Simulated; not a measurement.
# BC5: one candidate of a structure search, part 2 of 4

The task: take a trial cell of BC5 to zero force and stress.

DFT PBE, scalar-relativistic, plane waves, PAW. Earlier steps stand in the parts before.

### 4 A loose first relaxation

File input.yaml:

```yaml
crystal:
  lattice:
    - [0.0, 3.34710961, 3.34710961]
    - [3.34710961, 0.0, 3.34710961]
    - [3.34710961, 3.34710961, 0.0]
  atoms:
    - { symbol: B, position: [0.0, 0.0, 0.0] }
    - { symbol: C, position: [0.25, 0.25, 0.25] }
    - { symbol: C, position: [0.12615657, 0.62461448, 0.62461448] }
    - { symbol: C, position: [0.62461448, 0.62461448, 0.62461448] }
    - { symbol: C, position: [0.62461448, 0.62461448, 0.12615657] }
    - { symbol: C, position: [0.62461448, 0.12615657, 0.62461448] }
basis:
  ecutwfc: 420
kpoints:
  mp_grid: { grid: [4, 4, 4] }
hamiltonian:
  xc: pbe
scf:
  occupations: { method: gaussian, width: 0.1 }
  lower_state_search: "off"
output:
  forces: true
  stress: true
  eigenvalues: true
relax:
  adjacent_minimum: "off"
  f_tol: 0.04
  max_steps: 70
  cell: { stress_tol: 0.4 }
```

On the command line:

```console
$ dft run input.yaml --threads 1 --pin off --max-ram 2560MiB --backend cpu --events-out ev --progress --plain --runs-dir out
```

Log:

```text
Warning: RAYON_NUM_THREADS=1 ignored (pool sized by the plan → 1); use --threads N
Engine: dft, aarch64-unknown-linux-gnu
Pseudopotentials: kind: paw
Pseudopotential: B, paw, valence charge 3, recommended cutoff 420 eV (normal), B.paw
Pseudopotential: C, paw, valence charge 4, recommended cutoff 420 eV (normal), C.paw
Functional definition: PBE
  parameter kappa = 0.804
  parameter beta = 0.06672455060314922
  exchange = pbe_x(kappa = kappa, mu = beta*pi^2/3)
  correlation = pbe_c(beta = beta)
Crystal: 6 atoms, lattice volume = 74.996 Å³
Basis set: ecut = 420 eV, 1459 PW (Γ), exchange–correlation on 64×64×64 points (8 copies of the dense FFT grid, shifted against one another)
Bands: 18, of which v1, the nominal top of the filled ones, is band 12 counted from 1 (11 counted from 0)
Symmetry: 24 space group operations
Space group: F-43m (ITA 216), of the structure as read, at distance tolerance 4.2e-5 Å
k-points: 8 of 64 (time reversal used)
Non-local potential: B, projectors of the file, l = 0: 2, l = 1: 2, l = 2: 1
Non-local potential: C, projectors of the file, l = 0: 2, l = 1: 2, l = 2: 1
PAW form: soft (Blöchl's): semilocal exchange-correlation on the pseudo side does not see the compensation charge
PAW one-centre angular grid: B, 110 points (default); XC on 64 Gauss nodes
PAW one-centre angular grid: C, 110 points (default); XC on 64 Gauss nodes
Initial density: superposition of atomic densities (neutral atoms: chi_scale 0, normalization atom), corrected by the library's trained network
Initial wavefunctions: pseudopotential atomic-orbital guess
Functional: x = pbe(κ = 0.804, μ = 0.2195149727645171), c = pbe(β = 0.06672455060314922)
SCF iter   1: F=—  HF=-1381.089401 eV  |F-HF|=—  |Δ(HF+E_count)|=         —  Δρ=2.69e-3  dr2=4.78e-3  ethr=1.77e-3  ⟨swp⟩=5.0  Hψ=594  notcnv=0
preconditioner: auto → Kerker (q_TF=auto, 2.240 Å⁻¹)  [metal: Δε(μ)=0.033 eV  Ē_g=6.839 eV  σ=0.100 eV  W_gap=0.18  n_scr=14 (ndim 8)  ℏωp=20.6 eV  f_vac=0.000  D(μ)=4.50/eV (n_scr^D=58)]
SCF iter   2: F=—  HF=-1381.083919 eV  |F-HF|=—  |Δ(HF+E_count)|=   5.48e-3  Δρ=1.26e-3  dr2=1.25e-3  ethr=2.08e-5  ⟨swp⟩=2.0  Hψ=249  notcnv=0
SCF iter   3: F=—  HF=-1381.083957 eV  |F-HF|=—  |Δ(HF+E_count)|=   3.74e-5  Δρ=2.57e-4  dr2=5.25e-5  ethr=5.44e-6  ⟨swp⟩=2.5  Hψ=227  notcnv=0
SCF iter   4: F=—  HF=-1381.083955 eV  |F-HF|=—  |Δ(HF+E_count)|=   2.00e-6  Δρ=1.08e-4  dr2=8.26e-6  ethr=2.28e-7  ⟨swp⟩=2.4  Hψ=184  notcnv=0
SCF iter   5: F=—  HF=-1381.083956 eV  |F-HF|=—  |Δ(HF+E_count)|=   1.15e-6  Δρ=1.45e-5  dr2=1.58e-7  ethr=3.59e-8  ⟨swp⟩=2.2  Hψ=234  notcnv=0
SCF iter   6: F=-1381.083956 eV  HF=-1381.083956 eV  |F-HF|=1.55e-9  |Δ(HF+E_count)|=   7.00e-8  Δρ=2.90e-6  dr2=4.10e-9  ethr=4.35e-10  ⟨swp⟩=4.1  Hψ=433  notcnv=0
SCF 1 converged in 6 iterations: F = -1381.083956 eV  dr2 = 4.10e-9
relax step   1: F+E_penalty+E_count = -1381.08395579 eV  Δ(F+E_penalty+E_count) = +0.000e0 eV  max|allowed force component| = 2.271e-3 eV/Å  Δτ_max = 0.0000 Å  P = -27.142 GPa  Ω = 74.996 Å³  (6 SCF iters, dr2 threshold 1.00e-7 eV, accepted)
Crystal: 6 atoms, lattice volume = 64.554 Å³
Basis set: ecut = 420 eV, 1243 PW (Γ), exchange–correlation on 64×64×64 points (8 copies of the dense FFT grid, shifted against one another)
Initial density: handed on by an earlier stage of this run
Initial wavefunctions: those handed on with the density
iter 1 solved again at ethr=2.01e-5 eV; its pass at ethr=3.10e-3 eV (dr2=4.63e-3 eV) is discarded
SCF iter   1: F=—  HF=-1382.846350 eV  |F-HF|=—  |Δ(HF+E_count)|=         —  Δρ=2.42e-3  dr2=4.86e-3  ethr=2.01e-5  ⟨swp⟩=1.0  Hψ=956  notcnv=0
preconditioner: auto → none  [insulator: Δε(μ)=0.161 eV  Ē_g=7.501 eV  σ=0.100 eV  W_gap=0.55  n_scr=14 (ndim 8)  ℏωp=22.2 eV  f_vac=0.000  D(μ)=3.96/eV (n_scr^D=50)  ε∞_Penn≈9.7]
SCF iter   2: F=—  HF=-1382.846378 eV  |F-HF|=—  |Δ(HF+E_count)|=   2.80e-5  Δρ=9.71e-4  dr2=6.04e-4  ethr=2.01e-5  ⟨swp⟩=1.1  Hψ=145  notcnv=0
SCF iter   3: F=—  HF=-1382.846574 eV  |F-HF|=—  |Δ(HF+E_count)|=   1.96e-4  Δρ=2.88e-4  dr2=6.83e-5  ethr=2.63e-6  ⟨swp⟩=2.4  Hψ=230  notcnv=0
SCF iter   4: F=—  HF=-1382.846579 eV  |F-HF|=—  |Δ(HF+E_count)|=   5.23e-6  Δρ=9.07e-5  dr2=3.08e-6  ethr=2.97e-7  ⟨swp⟩=2.1  Hψ=217  notcnv=0
iter 5 did not close the SCF: its close was put off for the readings that it lacked (scf_convergence_deferred on its scf_iter line)
SCF iter   5: F=-1382.846582 eV  HF=-1382.846582 eV  |F-HF|=1.96e-7  |Δ(HF+E_count)|=   2.75e-6  Δρ=2.00e-5  dr2=3.11e-7  ethr=1.34e-8  ⟨swp⟩=2.2  Hψ=231  notcnv=0
SCF iter   6: F=-1382.846582 eV  HF=-1382.846582 eV  |F-HF|=1.39e-9  |Δ(HF+E_count)|=   4.38e-8  Δρ=2.24e-6  dr2=1.91e-9  ethr=1.35e-9  ⟨swp⟩=2.2  Hψ=489  notcnv=0
SCF 2 converged in 6 iterations: F = -1382.846582 eV  dr2 = 1.91e-9
relax step   2: F+E_penalty+E_count = -1382.84658202 eV  Δ(F+E_penalty+E_count) = -1.763e0 eV  max|allowed force component| = 5.111e-3 eV/Å  Δτ_max = 0.0014 Å  P = -25.744 GPa  Ω = 64.554 Å³  energy of the carried Pulay correction = +2.253e-2 eV  (6 SCF iters, dr2 threshold 6.00e-7 eV, accepted)
Crystal: 6 atoms, lattice volume = 55.129 Å³
Basis set: ecut = 420 eV, 1067 PW (Γ), exchange–correlation on 64×64×64 points (8 copies of the dense FFT grid, shifted against one another)
iter 1 solved again at ethr=3.72e-5 eV; its pass at ethr=3.10e-3 eV (dr2=8.56e-3 eV) is discarded
SCF iter   1: F=—  HF=-1384.270102 eV  |F-HF|=—  |Δ(HF+E_count)|=         —  Δρ=4.13e-3  dr2=8.82e-3  ethr=3.72e-5  ⟨swp⟩=1.0  Hψ=956  notcnv=0
preconditioner: auto → none  [insulator: Δε(μ)=0.153 eV  Ē_g=8.263 eV  σ=0.100 eV  W_gap=0.68  n_scr=14 (ndim 8)  ℏωp=24.0 eV  f_vac=0.000  D(μ)=1.96/eV (n_scr^D=14)  ε∞_Penn≈9.4]
SCF iter   2: F=—  HF=-1384.269890 eV  |F-HF|=—  |Δ(HF+E_count)|=   2.12e-4  Δρ=1.54e-3  dr2=8.69e-4  ethr=3.72e-5  ⟨swp⟩=2.1  Hψ=225  notcnv=0
SCF iter   3: F=—  HF=-1384.270235 eV  |F-HF|=—  |Δ(HF+E_count)|=   3.45e-4  Δρ=5.08e-4  dr2=1.00e-4  ethr=3.78e-6  ⟨swp⟩=2.1  Hψ=234  notcnv=0
SCF iter   4: F=—  HF=-1384.270244 eV  |F-HF|=—  |Δ(HF+E_count)|=   9.14e-6  Δρ=1.07e-4  dr2=5.89e-6  ethr=4.37e-7  ⟨swp⟩=2.0  Hψ=216  notcnv=0
iter 5 did not close the SCF: its close was put off for the readings that it lacked (scf_convergence_deferred on its scf_iter line)
SCF iter   5: F=-1384.270246 eV  HF=-1384.270246 eV  |F-HF|=5.07e-8  |Δ(HF+E_count)|=   1.38e-6  Δρ=3.34e-5  dr2=4.04e-7  ethr=2.56e-8  ⟨swp⟩=2.5  Hψ=229  notcnv=0
SCF iter   6: F=-1384.270246 eV  HF=-1384.270246 eV  |F-HF|=1.26e-9  |Δ(HF+E_count)|=   1.15e-7  Δρ=2.97e-6  dr2=2.02e-9  ethr=1.76e-9  ⟨swp⟩=2.4  Hψ=529  notcnv=0
SCF 3 converged in 6 iterations: F = -1384.270246 eV  dr2 = 2.02e-9
relax step   3: F+E_penalty+E_count = -1384.27024593 eV  Δ(F+E_penalty+E_count) = -1.424e0 eV  max|allowed force component| = 1.718e-1 eV/Å  Δτ_max = 0.0012 Å  P = -20.519 GPa  Ω = 55.129 Å³  energy of the carried Pulay correction = +4.599e-2 eV  (6 SCF iters, dr2 threshold 6.00e-7 eV, accepted)
[... from here on, the SCF cycles and remarks between the steps are left out ...]
relax step   4: F+E_penalty+E_count = -1385.19582502 eV  Δ(F+E_penalty+E_count) = -9.256e-1 eV  max|allowed force component| = 6.558e-1 eV/Å  Δτ_max = 0.0561 Å  P = -5.487 GPa  Ω = 46.730 Å³  energy of the carried Pulay correction = +6.996e-2 eV  (6 SCF iters, dr2 threshold 6.00e-7 eV, accepted)
relax step   5: F+E_penalty+E_count = -1386.02690451 eV  Δ(F+E_penalty+E_count) = -8.311e-1 eV  max|allowed force component| = 6.343e-1 eV/Å  Δτ_max = 0.1903 Å  P = +25.373 GPa  Ω = 40.950 Å³  energy of the carried Pulay correction = +8.842e-2 eV  (7 SCF iters, dr2 threshold 6.00e-7 eV, accepted)
relax step   6: F+E_penalty+E_count = -1385.14983812 eV  Δ(F+E_penalty+E_count) = +8.771e-1 eV  max|allowed force component| = 4.072e0 eV/Å  Δτ_max = 0.1572 Å  P = +52.034 GPa  Ω = 42.173 Å³  energy of the carried Pulay correction = +8.437e-2 eV  (9 SCF iters, dr2 threshold 6.00e-7 eV, rejected (line search))
relax step   7: F+E_penalty+E_count = -1386.50190555 eV  Δ(F+E_penalty+E_count) = -4.750e-1 eV  max|allowed force component| = 5.294e-1 eV/Å  Δτ_max = 0.0325 Å  P = +15.672 GPa  Ω = 43.894 Å³  energy of the carried Pulay correction = +7.880e-2 eV  (8 SCF iters, accepted)
relax step   8: F+E_penalty+E_count = -1386.85226660 eV  Δ(F+E_penalty+E_count) = -3.504e-1 eV  max|allowed force component| = 4.148e-2 eV/Å  Δτ_max = 0.0495 Å  P = +7.508 GPa  Ω = 47.844 Å³  energy of the carried Pulay correction = +6.659e-2 eV  (6 SCF iters, dr2 threshold 6.00e-7 eV, accepted)
relax step   9: F+E_penalty+E_count = -1386.93543299 eV  Δ(F+E_penalty+E_count) = -8.317e-2 eV  max|allowed force component| = 5.492e-2 eV/Å  Δτ_max = 0.0251 Å  P = +2.946 GPa  Ω = 50.805 Å³  energy of the carried Pulay correction = +5.793e-2 eV  (6 SCF iters, dr2 threshold 6.00e-7 eV, accepted)
relax step  10: F+E_penalty+E_count = -1386.94353713 eV  Δ(F+E_penalty+E_count) = -8.104e-3 eV  max|allowed force component| = 6.412e-3 eV/Å  Δτ_max = 0.0111 Å  P = -0.517 GPa  Ω = 52.965 Å³  energy of the carried Pulay correction = +5.187e-2 eV  (6 SCF iters, dr2 threshold 6.00e-7 eV, accepted)
relax step  11: F+E_penalty+E_count = -1386.94518591 eV  Δ(F+E_penalty+E_count) = -1.649e-3 eV  max|allowed force component| = 1.844e-4 eV/Å  Δτ_max = 0.0022 Å  P = +0.060 GPa  Ω = 52.563 Å³  energy of the carried Pulay correction = +5.298e-2 eV  (6 SCF iters, dr2 threshold 6.00e-7 eV, accepted)
relax step  12: F+E_penalty+E_count = -1386.93048960 eV  Δ(F+E_penalty+E_count) = +1.470e-2 eV  max|allowed force component| = 8.685e-4 eV/Å  Δτ_max = 0.0000 Å  P = -0.405 GPa  Ω = 52.563 Å³  stress off target by 4.05e-1 GPa  SCF on the basis re-selected at this cell (its energy is not comparable with the rows above)  (6 SCF iters)
relax step  13: F+E_penalty+E_count = -1386.93168119 eV  Δ(F+E_penalty+E_count) = -1.192e-3 eV  max|allowed force component| = 1.708e-4 eV/Å  Δτ_max = 0.0018 Å  P = +0.025 GPa  Ω = 52.266 Å³  energy of the carried Pulay correction = +8.421e-4 eV  (6 SCF iters, dr2 threshold 4.11e-7 eV, accepted)
iter 1 solved again at ethr=6.03e-8 eV; its pass at ethr=3.10e-3 eV (dr2=1.39e-5 eV) is discarded
SCF iter   1: F=—  HF=-1386.930906 eV  |F-HF|=—  |Δ(HF+E_count)|=         —  Δρ=2.91e-5  dr2=6.36e-8  ethr=6.03e-8  ⟨swp⟩=3.5  Hψ=1100  notcnv=0
preconditioner: auto → Kerker (q_TF=auto, 2.379 Å⁻¹)  [metal: Δε(μ)=0.036 eV  Ē_g=9.103 eV  σ=0.100 eV  W_gap=0.20  n_scr=14 (ndim 8)  ℏωp=24.6 eV  f_vac=0.000  D(μ)=4.85/eV (n_scr^D=58)]
SCF iter   2: F=—  HF=-1386.930901 eV  |F-HF|=—  |Δ(HF+E_count)|=   4.41e-6  Δρ=1.56e-5  dr2=1.67e-8  ethr=2.76e-10  ⟨swp⟩=2.1  Hψ=222  notcnv=0
iter 3 did not close the SCF: its close was put off for the readings that it lacked (scf_convergence_deferred on its scf_iter line)
SCF iter   3: F=-1386.930901 eV  HF=-1386.930901 eV  |F-HF|=1.04e-10  |Δ(HF+E_count)|=   6.57e-8  Δρ=7.66e-7  dr2=9.07e-11  ethr=7.25e-11  ⟨swp⟩=2.0  Hψ=233  notcnv=0
iter 4 did not close the SCF: its close was put off for the readings that it lacked (scf_convergence_deferred on its scf_iter line)
SCF iter   4: F=-1386.930901 eV  HF=-1386.930901 eV  |F-HF|=4.55e-13  |Δ(HF+E_count)|=  1.32e-10  Δρ=1.36e-7  dr2=4.94e-12  ethr=1.00e-12  ⟨swp⟩=1.6  Hψ=182  notcnv=0
iter 5 did not close the SCF: its close was put off for the readings that it lacked (scf_convergence_deferred on its scf_iter line)
SCF iter   5: F=-1386.930901 eV  HF=-1386.930901 eV  |F-HF|=0.00e0  |Δ(HF+E_count)|=  2.73e-12  Δρ=2.60e-8  dr2=2.29e-13  ethr=1.00e-12  ⟨swp⟩=1.0  Hψ=144  notcnv=0
iter 6 did not close the SCF: its close was put off for the readings that it lacked (scf_convergence_deferred on its scf_iter line)
SCF iter   6: F=-1386.930901 eV  HF=-1386.930901 eV  |F-HF|=0.00e0  |Δ(HF+E_count)|=    0.00e0  Δρ=1.29e-8  dr2=1.14e-13  ethr=1.00e-12  ⟨swp⟩=1.0  Hψ=144  notcnv=0
SCF iter   7: F=-1386.930901 eV  HF=-1386.930901 eV  |F-HF|=4.55e-13  |Δ(HF+E_count)|=    0.00e0  Δρ=2.34e-9  dr2=3.59e-15  ethr=1.00e-12  ⟨swp⟩=1.2  Hψ=322  notcnv=0
SCF 14 converged in 7 iterations: F = -1386.930901 eV  dr2 = 3.59e-15
relax step  14: F+E_penalty+E_count = -1386.93090139 eV  Δ(F+E_penalty+E_count) = +7.798e-4 eV  max|allowed force component| = 1.439e-4 eV/Å  Δτ_max = 0.0000 Å  P = -0.005 GPa  Ω = 52.266 Å³  stress off target by 4.79e-3 GPa  SCF on the basis re-selected at this cell (its energy is not comparable with the rows above)  (7 SCF iters)
basis re-selected at this cell: Δ(F+E_penalty+E_count) = +7.798e-4 eV, ΔP = -0.030 GPa vs the last step (what re-selecting the basis moved, of the pressure what is left beyond the Pulay correction that the steps carried, after the strain that the cell walked since its last selection, with what the two solves' SCF thresholds leave and, on support functions, any second-order correction that the steps lacked; it is no measure of the basis error at this ecutwfc). This SCF's stress stands 4.79e-3 GPa from its target on what of the cell is left free (relax.cell.stress_tol is 4.00e-1 GPa) and its largest allowed force component is 1.44e-4 eV/Å (relax.f_tol is 4.00e-2 eV/Å): within both
SCF converged after 7 iterations
Free energy (F): -1386.930901 eV
Harris-Foulkes:  -1386.930901 eV  (|F-HF|=4.55e-13)
Internal energy: -1386.906648 eV  (E = F + TS)
E sigma→0 (E₀):  -1386.918775 eV
Entropy (-TS):   -0.024253 eV (-4.042 meV/atom)
Fermi energy:    6.987646 eV
--- Per-component energies (eV) ---
  E_band       = 11.465952
  E_kinetic    = 442.983207
  E_local      = -493.967914  (includes V_loc(G=0)·N_el)
  E_nonlocal   = 156.907670
  E_hartree    = 125.943448
  E_xc         = -260.009710
  E_vxc        = -319.468235  (∫ρ·V_xc dr)
  E_paw        = -567.427750  (= ΣΔE_a)
  E_vpaw       = -26.875690  (= ΣTr[D̂ρ^β])
  E_aug_tail   = 0.000018  (compensation charges beyond the density's cutoff)
  E_ewald      = -791.335617
  E_smearing   = -0.024253  (= −TS)
  E_closure    = 0.000000  (closes the sum)
  Σ components = -1386.930901   (vs F -1386.930901, Δ=0.00e0)
--- Forces (eV/Å), atoms counted from 1 ---
  atom   1  B     -0.00000000     0.00000000    -0.00000000
  atom   2  C      0.00000000    -0.00000000     0.00000000
  atom   3  C      0.00014393    -0.00014393    -0.00014393
  atom   4  C      0.00014393     0.00014393     0.00014393
  atom   5  C     -0.00014393    -0.00014393     0.00014393
  atom   6  C     -0.00014393     0.00014393    -0.00014393
  max |Σ_I F_I| component: 5.31e-16 eV/Å
--- Stress (GPa, compression-positive) ---
       -0.004787      -0.000000      -0.000000
       -0.000000      -0.004787      -0.000000
       -0.000000       0.000000      -0.004787
  P = ⅓ Tr σ = -0.0048 GPa (-0.048 kbar)
--- Band table (eV; the first three rows and the last of 8) ---
  k-point 0: bands = ["-13.2866", "-3.8098", "-1.4287", "-1.4287", "-1.4287", "1.6626", "3.5750", "3.5750", "3.5750", "5.1319", "5.1319", "6.5805", "7.1505", "7.1505", "7.1505", "11.2407", "11.2407", "11.2407"]
  k-point 1: bands = ["-13.1356", "-4.6717", "-1.5945", "-1.5945", "-1.2980", "1.5062", "3.4915", "3.4915", "4.5564", "5.0159", "5.0159", "6.2170", "8.2948", "8.4926", "8.4926", "10.9940", "11.1526", "11.1526"]
  k-point 2: bands = ["-12.9715", "-5.3132", "-1.7428", "-1.7289", "-1.7289", "2.8778", "2.8969", "2.8969", "4.2663", "5.8344", "6.7678", "6.7678", "7.8225", "7.8225", "8.8655", "11.6433", "11.6433", "11.8531"]
  k-point 7: bands = ["-12.8700", "-4.9293", "-3.3864", "-3.0491", "0.9668", "1.7300", "2.0100", "3.1384", "5.8006", "6.9804", "7.0166", "7.2831", "8.1319", "8.6098", "9.0535", "10.0358", "11.5012", "11.7666"]
--- Relaxed structure (12 steps of the walk, 11 accepted, 2 SCFs on fresh bases) ---
  F+E_penalty+E_count = -1386.93090139 eV   max|allowed force component| = 1.439e-4 eV/Å   (the final SCF, on the basis selected at the relaxed cell)
  cell:  # Å, volume = 52.2661 Å³
    - [-3.2470253470990904e-33, 2.96754074003848, 2.96754074003848]
    - [2.96754074003848, -3.0944018449076396e-33, 2.96754074003848]
    - [2.96754074003848, 2.96754074003848, 3.92512269317437e-35]
  atoms:
    - { symbol: B, position: [7.504191154722146e-19, -1.1445241185619393e-18, 2.807323309680244e-19] }
    - { symbol: C, position: [0.25000000000000006, 0.25000000000000006, 0.25000000000000006] }
    - { symbol: C, position: [0.21940770674167942, 0.5935307644194402, 0.5935307644194402] }
    - { symbol: C, position: [0.5935307644194402, 0.5935307644194402, 0.5935307644194402] }
    - { symbol: C, position: [0.5935307644194402, 0.5935307644194402, 0.21940770674167942] }
    - { symbol: C, position: [0.5935307644194402, 0.21940770674167942, 0.5935307644194402] }
```

Run time: 15 s. Hardware: 1 thread of Arm Neoverse V2, shared host; peak memory 0.3 GiB.

Step by step:

| step | E - E(step 1) (eV/cell) | largest force component (eV/Å) | pressure (GPa) | volume (Å³) |
| --- | --- | --- | --- | --- |
| 1 | 0.0000 | 0.0023 | -27.14 | 75.00 |
| 2 | -1.7626 | 0.0051 | -25.74 | 64.55 |
| 3 | -3.1863 | 0.1718 | -20.52 | 55.13 |
| 4 | -4.1119 | 0.6558 | -5.49 | 46.73 |
| 5 | -4.9429 | 0.6343 | 25.37 | 40.95 |
| 6 | -4.0659 | 4.0722 | 52.03 | 42.17 |
| 7 | -5.4180 | 0.5294 | 15.67 | 43.89 |
| 8 | -5.7683 | 0.0415 | 7.51 | 47.84 |
| 9 | -5.8515 | 0.0549 | 2.95 | 50.80 |
| 10 | -5.8596 | 0.0064 | -0.52 | 52.96 |
| 11 | -5.8612 | 0.0002 | 0.06 | 52.56 |
| 12 | -5.8465 | 0.0009 | -0.41 | 52.56 |
| 13 | -5.8477 | 0.0002 | 0.03 | 52.27 |
| 14 | -5.8469 | 0.0001 | 0.00 | 52.27 |

Step 1 is the start. Steps 12, 14 each repeat the geometry before them on a plane-wave basis chosen anew, so the energy can jump there without any move. Step 6 was tried and not accepted.

Lengths and angles in the start's conventional setting:

|  | before | after | change |
| --- | --- | --- | --- |
| a (Å) | 6.694 | 5.935 | -11.3 % |
| b (Å) | 6.694 | 5.935 | -11.3 % |
| c (Å) | 6.694 | 5.935 | -11.3 % |
| volume (Å³/atom) | 12.50 | 8.71 | -30.3 % |
| shortest distance (Å) | 2.359 | 1.570 | -33.5 % |
| space group (0.01 Å) | F-43m | F-43m | same |

The run keeps the 24 symmetry operations of the start, so it could not have lowered the symmetry.

(Part 2 of 4 ends here.)
